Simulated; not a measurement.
**InSb: a listed cell, distorted in several ways**

Aim: see how energy, forces, stress and gap of InSb answer to random distortions, further strains and shifts, distortions that keep the symmetry, other functionals. Nothing is relaxed unless a step says so.

Method: DFT PBEsol, scalar-relativistic, plane waves, PAW.

### 1 The system as given

It takes space group Pmmn (No. 59, orthorhombic). Conventional cell: a = 5.920 Å, b = 5.938 Å, c = 3.222 Å, α = 90.00°, β = 90.00°, γ = 90.00°. In (site symmetry mm2) has 4 Sb at 3.09 to 3.10 Å and 2 In at 3.22 Å as nearest neighbours. Sb (site symmetry mm2) has 4 In at 3.09 to 3.10 Å and 2 Sb at 3.22 Å as nearest neighbours.

Coordinates:

```
In Sb
1.0
     5.92042    0.00000    0.00000
     0.00000    5.93800    0.00000
     0.00000    0.00000    3.22250
In Sb
2 2
Direct
  0.00000 0.00000 0.00880
  0.50000 0.50000 0.99120
  0.00000 0.50000 0.27700
  0.50000 0.00000 0.72300
```

The structure comes from the Materials Project (structure only).

### 2 A change within the space group

The change: strain xx, yy, zz, yz, xz, xy = +1.8, +2.2, +0.5, +0.0, +0.0, +0.0 %; atoms moved by 0.15 Å root mean square, at most 0.21 Å.

input.yaml reads:

```yaml
crystal:
  lattice:
    - [6.0264547222, 0.0, 0.0]
    - [0.0, 6.0661461263, 0.0]
    - [0.0, 0.0, 3.2378058702]
  atoms:
    - { symbol: In, position: [0.0, 0.0, -0.0569703762] }
    - { symbol: In, position: [0.5, 0.5, 1.0569703762] }
    - { symbol: Sb, position: [0.0, 0.5, 0.2796392422] }
    - { symbol: Sb, position: [0.5, 0.0, 0.7203607578] }
basis:
  ecutwfc: 420
kpoints:
  mp_grid: { grid: [8, 8, 14] }
hamiltonian:
  xc: pbesol
scf:
  occupations: { method: gaussian, width: 0.1 }
output:
  forces: true
  stress: true
  eigenvalues: true
```

The log of the run, cut to the lines that bear on the results:

```text
Warning: RAYON_NUM_THREADS=1 ignored (pool sized by the plan → 1); use --threads N
[...]
Pseudopotentials: kind: paw
Pseudopotential: In, paw, valence charge 13, recommended cutoff 420 eV (normal), In.paw
Pseudopotential: Sb, paw, valence charge 15, recommended cutoff 420 eV (normal), Sb.paw
Functional definition: PBEsol
[...]
Crystal: 4 atoms, lattice volume = 118.366 Å³
Basis set: ecut = 420 eV, 2311 PW (Γ), exchange–correlation on 90×90×48 points (8 copies of the dense FFT grid, shifted against one another)
Bands: 34, of which v1, the nominal top of the filled ones, is band 28 counted from 1 (27 counted from 0)
Symmetry: 8 space group operations
Space group: Pmmn (ITA 59), of the structure as read, at distance tolerance 4.9e-5 Å
k-points: 200 of 896
[...]
SCF iter   1: F=—  HF=-23866.839484 eV  |F-HF|=—  |Δ(HF+E_count)|=         —  Δρ=2.88e-3  dr2=9.02e-3  ethr=1.77e-3  ⟨swp⟩=7.5  Hψ=29218  notcnv=0
[...]
SCF iter   7: F=-23866.830755 eV  HF=-23866.830755 eV  |F-HF|=7.54e-9  |Δ(HF+E_count)|=   1.60e-7  Δρ=3.09e-6  dr2=2.01e-8  ethr=1.79e-10  ⟨swp⟩=8.8  Hψ=33348  notcnv=0
[...]
SCF converged after 7 iterations
Free energy (F): -23866.830755 eV
[...]
E sigma→0 (E₀):  -23866.826600 eV
Entropy (-TS):   -0.008311 eV (-2.078 meV/atom)
Fermi energy:    9.022538 eV
[...]
--- Forces (eV/Å), atoms counted from 1 ---
  atom   1  In     0.00000000     0.00000000     0.03697232
  atom   2  In     0.00000000     0.00000000    -0.03697232
  atom   3  Sb     0.00000000     0.00000000    -0.15829942
  atom   4  Sb     0.00000000     0.00000000     0.15829942
[...]
--- Stress (GPa, compression-positive) ---
       -3.573327       0.000000       0.000000
        0.000000      -5.478183       0.000000
        0.000000       0.000000      -3.932166
  P = ⅓ Tr σ = -4.3279 GPa (-43.279 kbar)
--- Band table (eV; the first three rows and the last of 200) ---
[...]
```

It took 12 s on 1 thread of an x86-64 CPU, shared host; peak memory 0.84 GiB.

### 3 A change within the space group

The change: strain xx, yy, zz, yz, xz, xy = +3.0, +3.1, +1.6, +0.0, +0.0, +0.0 %; atoms moved by 0.15 Å root mean square, at most 0.21 Å.

input.yaml reads:

```yaml
crystal:
  lattice:
    - [6.099216684, 0.0, 0.0]
    - [0.0, 6.1224384042, 0.0]
    - [0.0, 0.0, 3.2728666594]
  atoms:
    - { symbol: In, position: [0.0, 0.0, 0.0743004157] }
    - { symbol: In, position: [0.5, 0.5, 0.9256995843] }
    - { symbol: Sb, position: [0.0, 0.5, 0.2703839764] }
    - { symbol: Sb, position: [0.5, 0.0, 0.7296160236] }
basis:
  ecutwfc: 420
kpoints:
  mp_grid: { grid: [8, 8, 14] }
hamiltonian:
  xc: pbesol
scf:
  occupations: { method: gaussian, width: 0.1 }
output:
  forces: true
  stress: true
  eigenvalues: true
  populations: true
```

The log of the run, cut to the lines that bear on the results:

```text
Warning: RAYON_NUM_THREADS=1 ignored (pool sized by the plan → 1); use --threads N
[...]
Pseudopotentials: kind: paw
Pseudopotential: In, paw, valence charge 13, recommended cutoff 420 eV (normal), In.paw
Pseudopotential: Sb, paw, valence charge 15, recommended cutoff 420 eV (normal), Sb.paw
Functional definition: PBEsol
[...]
Crystal: 4 atoms, lattice volume = 122.216 Å³
Basis set: ecut = 420 eV, 2419 PW (Γ), exchange–correlation on 90×90×48 points (8 copies of the dense FFT grid, shifted against one another)
Bands: 34, of which v1, the nominal top of the filled ones, is band 28 counted from 1 (27 counted from 0)
Symmetry: 8 space group operations
Space group: Pmmn (ITA 59), of the structure as read, at distance tolerance 5.0e-5 Å
k-points: 200 of 896
[...]
SCF iter   1: F=—  HF=-23866.735556 eV  |F-HF|=—  |Δ(HF+E_count)|=         —  Δρ=2.78e-3  dr2=9.46e-3  ethr=1.77e-3  ⟨swp⟩=7.5  Hψ=29150  notcnv=0
[...]
SCF converged after 7 iterations
Free energy (F): -23866.726806 eV
[...]
E sigma→0 (E₀):  -23866.722718 eV
Entropy (-TS):   -0.008177 eV (-2.044 meV/atom)
Fermi energy:    8.597685 eV
[...]
--- Forces (eV/Å), atoms counted from 1 ---
  atom   1  In     0.00000000     0.00000000    -0.03082763
  atom   2  In     0.00000000     0.00000000     0.03082763
  atom   3  Sb     0.00000000     0.00000000    -0.14424500
  atom   4  Sb     0.00000000     0.00000000     0.14424500
[...]
--- Stress (GPa, compression-positive) ---
       -6.079516       0.000000       0.000000
        0.000000      -4.738692       0.000000
        0.000000       0.000000      -4.961629
  P = ⅓ Tr σ = -5.2599 GPa (-52.599 kbar)
--- Band table (eV; the first three rows and the last of 200) ---
[...]
--- Löwdin populations: 4 sites ---
  site symbol       q [e]
     0     In     13.1020
     1     In     13.1020
     2     Sb     14.8555
     3     Sb     14.8555
  spilling = 0.001515 (of n_electrons = 56.000000)
```

It took 15 s on 1 thread of an x86-64 CPU, shared host; peak memory 0.83 GiB.

By site:

| atom | Löwdin electrons |
| --- | --- |
| In1 | 13.10 |
| In2 | 13.10 |
| Sb3 | 14.86 |
| Sb4 | 14.86 |

### 4 A change within the space group

The change: strain xx, yy, zz, yz, xz, xy = +3.1, +1.8, +3.6, +0.0, +0.0, +0.0 %; atoms moved by 0.03 Å root mean square, at most 0.04 Å.

input.yaml reads:

```yaml
crystal:
  lattice:
    - [6.1037162032, 0.0, 0.0]
    - [0.0, 6.0473226536, 0.0]
    - [0.0, 0.0, 3.3380255892]
  atoms:
    - { symbol: In, position: [0.0, 0.0, 0.0218551049] }
    - { symbol: In, position: [0.5, 0.5, 0.9781448951] }
    - { symbol: Sb, position: [0.0, 0.5, 0.2752563035] }
    - { symbol: Sb, position: [0.5, 0.0, 0.7247436965] }
basis:
  ecutwfc: 420
kpoints:
  mp_grid: { grid: [8, 8, 14] }
hamiltonian:
  xc: pbesol
scf:
  occupations: { method: gaussian, width: 0.1 }
output:
  forces: true
  stress: true
  eigenvalues: true
  populations: true
```

The log of the run, cut to the lines that bear on the results:

```text
Warning: RAYON_NUM_THREADS=1 ignored (pool sized by the plan → 1); use --threads N
[...]
Pseudopotentials: kind: paw
Pseudopotential: In, paw, valence charge 13, recommended cutoff 420 eV (normal), In.paw
Pseudopotential: Sb, paw, valence charge 15, recommended cutoff 420 eV (normal), Sb.paw
Functional definition: PBEsol
[...]
Crystal: 4 atoms, lattice volume = 123.210 Å³
Basis set: ecut = 420 eV, 2435 PW (Γ), exchange–correlation on 90×90×48 points (8 copies of the dense FFT grid, shifted against one another)
Bands: 34, of which v1, the nominal top of the filled ones, is band 28 counted from 1 (27 counted from 0)
Symmetry: 8 space group operations
Space group: Pmmn (ITA 59), of the structure as read, at distance tolerance 5.0e-5 Å
k-points: 200 of 896
[...]
SCF iter   1: F=—  HF=-23866.702958 eV  |F-HF|=—  |Δ(HF+E_count)|=         —  Δρ=2.67e-3  dr2=8.38e-3  ethr=1.77e-3  ⟨swp⟩=7.4  Hψ=29010  notcnv=0
[...]
SCF converged after 7 iterations
Free energy (F): -23866.694701 eV
[...]
E sigma→0 (E₀):  -23866.689604 eV
Entropy (-TS):   -0.010194 eV (-2.548 meV/atom)
Fermi energy:    8.454022 eV
[...]
--- Forces (eV/Å), atoms counted from 1 ---
  atom   1  In     0.00000000     0.00000000    -0.02964019
  atom   2  In     0.00000000     0.00000000     0.02964019
  atom   3  Sb     0.00000000     0.00000000    -0.14588552
  atom   4  Sb     0.00000000     0.00000000     0.14588552
[...]
--- Stress (GPa, compression-positive) ---
       -6.064365       0.000000       0.000000
        0.000000      -4.904332       0.000000
        0.000000       0.000000      -5.540485
  P = ⅓ Tr σ = -5.5031 GPa (-55.031 kbar)
--- Band table (eV; the first three rows and the last of 200) ---
[...]
--- Löwdin populations: 4 sites ---
  site symbol       q [e]
     0     In     13.0997
     1     In     13.0997
     2     Sb     14.8581
     3     Sb     14.8581
  spilling = 0.001506 (of n_electrons = 56.000000)
```

It took 15 s on 1 thread of an x86-64 CPU, shared host; peak memory 0.83 GiB.

Site by site:

| atom | Löwdin electrons |
| --- | --- |
| In1 | 13.10 |
| In2 | 13.10 |
| Sb3 | 14.86 |
| Sb4 | 14.86 |

### 5 A distortion of lower symmetry

What differs from the listed cell: strain xx, yy, zz, yz, xz, xy = +2.7, +2.5, +5.6, -0.4, -0.5, -1.3 %; atoms moved by 0.06 Å root mean square, at most 0.06 Å.

input.yaml reads:

```yaml
crystal:
  lattice:
    - [6.0786136224, -0.076373418, -0.0290692622]
    - [-0.0766002516, 6.0847914589, -0.0264834978]
    - [-0.0158224701, -0.0143723455, 3.4020566443]
  atoms:
    - { symbol: In, position: [-0.00471038, -0.0095998766, 0.0070785789] }
    - { symbol: In, position: [0.50471038, 0.5095998766, 0.9929214211] }
    - { symbol: Sb, position: [0.0085044879, 0.500350897, 0.2846133604] }
    - { symbol: Sb, position: [0.4914955121, -0.000350897, 0.7153866396] }
basis:
  ecutwfc: 420
kpoints:
  mp_grid: { grid: [6, 6, 12] }
hamiltonian:
  xc: pbesol
scf:
  occupations: { method: gaussian, width: 0.1 }
output:
  forces: true
  stress: true
  eigenvalues: true
  populations: true
```

The log of the run, cut to the lines that bear on the results:

```text
Warning: RAYON_NUM_THREADS=1 ignored (pool sized by the plan → 1); use --threads N
[...]
Pseudopotentials: kind: paw
Pseudopotential: In, paw, valence charge 13, recommended cutoff 420 eV (normal), In.paw
Pseudopotential: Sb, paw, valence charge 15, recommended cutoff 420 eV (normal), Sb.paw
Functional definition: PBEsol
[...]
Crystal: 4 atoms, lattice volume = 125.807 Å³
Basis set: ecut = 420 eV, 2465 PW (Γ), exchange–correlation on 90×90×48 points (8 copies of the dense FFT grid, shifted against one another)
Bands: 34, of which v1, the nominal top of the filled ones, is band 28 counted from 1 (27 counted from 0)
Symmetry: 2 space group operations
Space group: P-1 (ITA 2), of the structure as read, at distance tolerance 5.0e-5 Å
k-points: 220 of 432
[...]
SCF iter   1: F=—  HF=-23866.619735 eV  |F-HF|=—  |Δ(HF+E_count)|=         —  Δρ=2.47e-3  dr2=7.21e-3  ethr=1.77e-3  ⟨swp⟩=7.5  Hψ=31985  notcnv=0
[...]
SCF converged after 7 iterations
Free energy (F): -23866.611820 eV
[...]
E sigma→0 (E₀):  -23866.608225 eV
Entropy (-TS):   -0.007192 eV (-1.798 meV/atom)
Fermi energy:    8.259708 eV
[...]
--- Forces (eV/Å), atoms counted from 1 ---
  atom   1  In    -0.02798822     0.07885519    -0.00701787
  atom   2  In     0.02798822    -0.07885519     0.00701787
  atom   3  Sb    -0.09002485    -0.07637293    -0.18337495
  atom   4  Sb     0.09002485     0.07637293     0.18337495
[...]
--- Stress (GPa, compression-positive) ---
       -6.069663       0.694329      -0.105955
        0.694329      -5.844947      -0.090409
       -0.105955      -0.090409      -6.271093
  P = ⅓ Tr σ = -6.0619 GPa (-60.619 kbar)
--- Band table (eV; the first three rows and the last of 220) ---
[...]
--- Löwdin populations: 4 sites ---
  site symbol       q [e]
     0     In     13.0937
     1     In     13.0937
     2     Sb     14.8649
     3     Sb     14.8649
  spilling = 0.001477 (of n_electrons = 56.000000)
```

Run time: 17 s. Hardware: 1 thread of an x86-64 CPU, shared host; peak memory 0.88 GiB.

Site by site:

| atom | Löwdin electrons |
| --- | --- |
| In1 | 13.09 |
| In2 | 13.09 |
| Sb3 | 14.86 |
| Sb4 | 14.86 |

### 6 Random moves and strain, cell strained

What differs from the listed cell: strain xx, yy, zz, yz, xz, xy = +3.6, +2.5, +2.4, +0.4, +0.7, +1.0 %; atoms moved by 0.25 Å root mean square, at most 0.39 Å.

input.yaml reads:

```yaml
crystal:
  lattice:
    - [6.1347984082, 0.0592042, 0.039370793]
    - [0.05938004, 6.0875229407, 0.0232175956]
    - [0.0214296184, 0.0125999711, 3.2995811761]
  atoms:
    - { symbol: In, position: [-0.0125379618, -0.0090939649, -0.0481570037] }
    - { symbol: In, position: [0.5330770452, 0.5550942707, 1.0136372102] }
    - { symbol: Sb, position: [-0.007671753, 0.4727063168, 0.3091552722] }
    - { symbol: Sb, position: [0.4871326696, -0.0187066226, 0.7253676245] }
basis:
  ecutwfc: 420
kpoints:
  mp_grid: { grid: [6, 6, 12] }
hamiltonian:
  xc: pbesol
scf:
  occupations: { method: gaussian, width: 0.1 }
output:
  forces: true
  stress: true
  eigenvalues: true
```

The log of the run, cut to the lines that bear on the results:

```text
Warning: RAYON_NUM_THREADS=1 ignored (pool sized by the plan → 1); use --threads N
[...]
Pseudopotentials: kind: paw
Pseudopotential: In, paw, valence charge 13, recommended cutoff 420 eV (normal), In.paw
Pseudopotential: Sb, paw, valence charge 15, recommended cutoff 420 eV (normal), Sb.paw
Functional definition: PBEsol
[...]
Crystal: 4 atoms, lattice volume = 123.207 Å³
Basis set: ecut = 420 eV, 2421 PW (Γ), exchange–correlation on 90×90×48 points (8 copies of the dense FFT grid, shifted against one another)
Bands: 34, of which v1, the nominal top of the filled ones, is band 28 counted from 1 (27 counted from 0)
Symmetry: 1 space group operations
Space group: P1 (ITA 1), of the structure as read, at distance tolerance 5.0e-5 Å
k-points: 220 of 432 (time reversal used)
[...]
SCF iter   1: F=—  HF=-23866.495247 eV  |F-HF|=—  |Δ(HF+E_count)|=         —  Δρ=2.94e-3  dr2=1.49e-2  ethr=1.77e-3  ⟨swp⟩=7.7  Hψ=32464  notcnv=0
[...]
SCF iter   8: F=-23866.485398 eV  HF=-23866.485398 eV  |F-HF|=6.64e-9  |Δ(HF+E_count)|=   1.87e-8  Δρ=2.39e-6  dr2=1.12e-8  ethr=1.79e-10  ⟨swp⟩=8.6  Hψ=32088  notcnv=0
[...]
SCF converged after 8 iterations
Free energy (F): -23866.485398 eV
[...]
E sigma→0 (E₀):  -23866.481932 eV
Entropy (-TS):   -0.006932 eV (-1.733 meV/atom)
Fermi energy:    8.590759 eV
[...]
--- Forces (eV/Å), atoms counted from 1 ---
  atom   1  In     0.01453295    -0.04901989    -0.00852968
  atom   2  In    -0.11650955    -1.02814835     0.32355895
  atom   3  Sb     0.19946957     0.05052874    -0.21075972
  atom   4  Sb    -0.09749532     1.02663485    -0.10426766
[...]
--- Stress (GPa, compression-positive) ---
       -5.308272      -0.584746       0.173438
       -0.584746      -2.445546      -1.063194
        0.173438      -1.063194      -3.738074
  P = ⅓ Tr σ = -3.8306 GPa (-38.306 kbar)
--- Band table (eV; the first three rows and the last of 220) ---
[...]
```

Run time: 23 s. Hardware: 1 thread of an x86-64 CPU, shared host; peak memory 0.91 GiB.

### 7 Another functional, on a distorted cell: r2SCAN

The change: strain xx, yy, zz, yz, xz, xy = +2.4, +2.4, +2.4, +0.0, +0.0, +0.0 %.

input.yaml reads:

```yaml
crystal:
  lattice:
    - [6.0620364464, 0.0, 0.0]
    - [0.0, 6.0800410557, 0.0]
    - [0.0, 0.0, 3.2995811761]
  atoms:
    - { symbol: In, position: [0.0, 0.0, 0.008805] }
    - { symbol: In, position: [0.5, 0.5, 0.991195] }
    - { symbol: Sb, position: [0.0, 0.5, 0.276997] }
    - { symbol: Sb, position: [0.5, 0.0, 0.723003] }
basis:
  ecutwfc: 500
kpoints:
  mp_grid: { grid: [8, 8, 14] }
hamiltonian:
  xc: r2scan
scf:
  occupations: { method: gaussian, width: 0.1 }
output:
  forces: true
  stress: true
  eigenvalues: true
  populations: true
```

The log of the run, cut to the lines that bear on the results:

```text
Warning: RAYON_NUM_THREADS=1 ignored (pool sized by the plan → 1); use --threads N
[...]
Pseudopotentials: kind: paw
Pseudopotential: In, paw, valence charge 13, recommended cutoff 500 eV (meta_gga), In.paw
Pseudopotential: Sb, paw, valence charge 15, recommended cutoff 500 eV (meta_gga), Sb.paw
Functional definition: r2SCAN
[...]
Crystal: 4 atoms, lattice volume = 121.614 Å³
Basis set: ecut = 500 eV, 3093 PW (Γ), exchange–correlation on 180×180×100 points (64 copies of the dense FFT grid, shifted against one another)
Bands: 34, of which v1, the nominal top of the filled ones, is band 28 counted from 1 (27 counted from 0)
Symmetry: 8 space group operations
Space group: Pmmn (ITA 59), of the structure as read, at distance tolerance 5.0e-5 Å
k-points: 200 of 896
[...]
SCF converged after 7 iterations
Free energy (F): -24221.814892 eV
[...]
E sigma→0 (E₀):  -24221.810264 eV
Entropy (-TS):   -0.009255 eV (-2.314 meV/atom)
Fermi energy:    8.733007 eV
[...]
--- Forces (eV/Å), atoms counted from 1 ---
  atom   1  In     0.00000000    -0.00000000    -0.00062162
  atom   2  In    -0.00000000     0.00000000     0.00062162
  atom   3  Sb     0.00000000     0.00000000    -0.27819031
  atom   4  Sb    -0.00000000    -0.00000000     0.27819031
[...]
--- Stress (GPa, compression-positive) ---
       -4.143427       0.000000       0.000000
        0.000000      -4.106882      -0.000000
        0.000000      -0.000000      -3.677626
  P = ⅓ Tr σ = -3.9760 GPa (-39.760 kbar)
--- Band table (eV; the first three rows and the last of 200) ---
[...]
--- Löwdin populations: 4 sites ---
  site symbol       q [e]
     0     In     13.0527
     1     In     13.0527
     2     Sb     14.9009
     3     Sb     14.9009
  spilling = 0.001656 (of n_electrons = 56.000000)
```

Run time: 32 s. Hardware: 1 thread of an x86-64 CPU, shared host; peak memory 1.1 GiB.

Per atom:

| atom | Löwdin electrons |
| --- | --- |
| In1 | 13.05 |
| In2 | 13.05 |
| Sb3 | 14.90 |
| Sb4 | 14.90 |

### 8 A change within the space group

Against the listed cell: strain xx, yy, zz, yz, xz, xy = -2.9, -0.7, -7.8, +0.0, +0.0, +0.0 %; atoms moved by 0.25 Å root mean square, at most 0.35 Å.

input.yaml reads:

```yaml
crystal:
  lattice:
    - [5.7491422494, 0.0, 0.0]
    - [0.0, 5.8984568934, 0.0]
    - [0.0, 0.0, 2.9717885778]
  atoms:
    - { symbol: In, position: [0.0, 0.0, 0.0063209238] }
    - { symbol: In, position: [0.5, 0.5, 0.9936790762] }
    - { symbol: Sb, position: [0.0, 0.5, 0.1673110831] }
    - { symbol: Sb, position: [0.5, 0.0, 0.8326889169] }
basis:
  ecutwfc: 420
kpoints:
  mp_grid: { grid: [8, 8, 14] }
hamiltonian:
  xc: pbesol
scf:
  occupations: { method: gaussian, width: 0.1 }
output:
  forces: true
  stress: true
  eigenvalues: true
```

The log of the run, cut to the lines that bear on the results:

```text
Warning: RAYON_NUM_THREADS=1 ignored (pool sized by the plan → 1); use --threads N
[...]
Pseudopotentials: kind: paw
Pseudopotential: In, paw, valence charge 13, recommended cutoff 420 eV (normal), In.paw
Pseudopotential: Sb, paw, valence charge 15, recommended cutoff 420 eV (normal), Sb.paw
Functional definition: PBEsol
[...]
Crystal: 4 atoms, lattice volume = 100.777 Å³
Basis set: ecut = 420 eV, 1937 PW (Γ), exchange–correlation on 80×80×40 points (8 copies of the dense FFT grid, shifted against one another)
Bands: 34, of which v1, the nominal top of the filled ones, is band 28 counted from 1 (27 counted from 0)
Symmetry: 8 space group operations
Space group: Pmmn (ITA 59), of the structure as read, at distance tolerance 4.7e-5 Å
k-points: 200 of 896
[...]
SCF iter   1: F=—  HF=-23866.813071 eV  |F-HF|=—  |Δ(HF+E_count)|=         —  Δρ=3.78e-3  dr2=9.82e-3  ethr=1.77e-3  ⟨swp⟩=7.0  Hψ=30505  notcnv=0
[...]
SCF iter   7: F=-23866.805427 eV  HF=-23866.805427 eV  |F-HF|=5.87e-9  |Δ(HF+E_count)|=   3.95e-8  Δρ=4.37e-6  dr2=1.29e-8  ethr=1.79e-10  ⟨swp⟩=8.6  Hψ=33240  notcnv=0
[...]
SCF converged after 7 iterations
Free energy (F): -23866.805427 eV
[...]
E sigma→0 (E₀):  -23866.801382 eV
Entropy (-TS):   -0.008090 eV (-2.022 meV/atom)
Fermi energy:    11.428868 eV
[...]
--- Forces (eV/Å), atoms counted from 1 ---
  atom   1  In     0.00000000    -0.00000000     0.04143272
  atom   2  In     0.00000000     0.00000000    -0.04143272
  atom   3  Sb     0.00000000     0.00000000     0.24331577
  atom   4  Sb     0.00000000    -0.00000000    -0.24331577
[...]
--- Stress (GPa, compression-positive) ---
        6.187321      -0.000000      -0.000000
       -0.000000       3.803546       0.000000
       -0.000000       0.000000       6.715193
  P = ⅓ Tr σ = 5.5687 GPa (55.687 kbar)
--- Band table (eV; the first three rows and the last of 200) ---
[...]
```

Wall time 9.7 s (1 thread of an x86-64 CPU, shared host); peak memory 0.76 GiB.

### 9 Results

| step | case | energy (meV/atom) | pressure (GPa) | largest force (eV/Å) | gap on the mesh (eV) |
| --- | --- | --- | --- | --- | --- |
| 2 | a change within the space group | +0.0 | -4.3 | 0.16 | 0.00 |
| 3 | a change within the space group | +26.0 | -5.3 | 0.14 | 0.00 |
| 4 | a change within the space group | +34.2 | -5.5 | 0.15 | 0.00 |
| 5 | a distortion of lower symmetry | +54.6* | -6.1 | 0.22 | 0.00 |
| 6 | random moves and strain, cell strained | +86.2* | -3.8 | 1.08 | 0.00 |
| 7 | another functional, on a distorted cell: r2SCAN | n/a | -4.0 | 0.28 | 0.00 |
| 8 | a change within the space group | +6.3 | 5.6 | 0.24 | 0.00 |

Energies are counted from step 2, with the smearing taken to zero; a star marks another k mesh, which can shift energies by itself, so starred rows don't rank against the others. Other atoms or functionals have another zero of energy (n/a). A gap of 0.00 means none on the mesh at this level.

In words: Among the distorted cells of the listed formula and level the largest force, 1.08 eV/Å, acts on In2 in step 6. The pressure is 5.6 GPa in the smallest cell and -6.1 GPa in the largest; between them shape and moved atoms count too. The distorted cells of the listed formula and level show no gap on the mesh. The runs treat Sb without spin-orbit coupling.
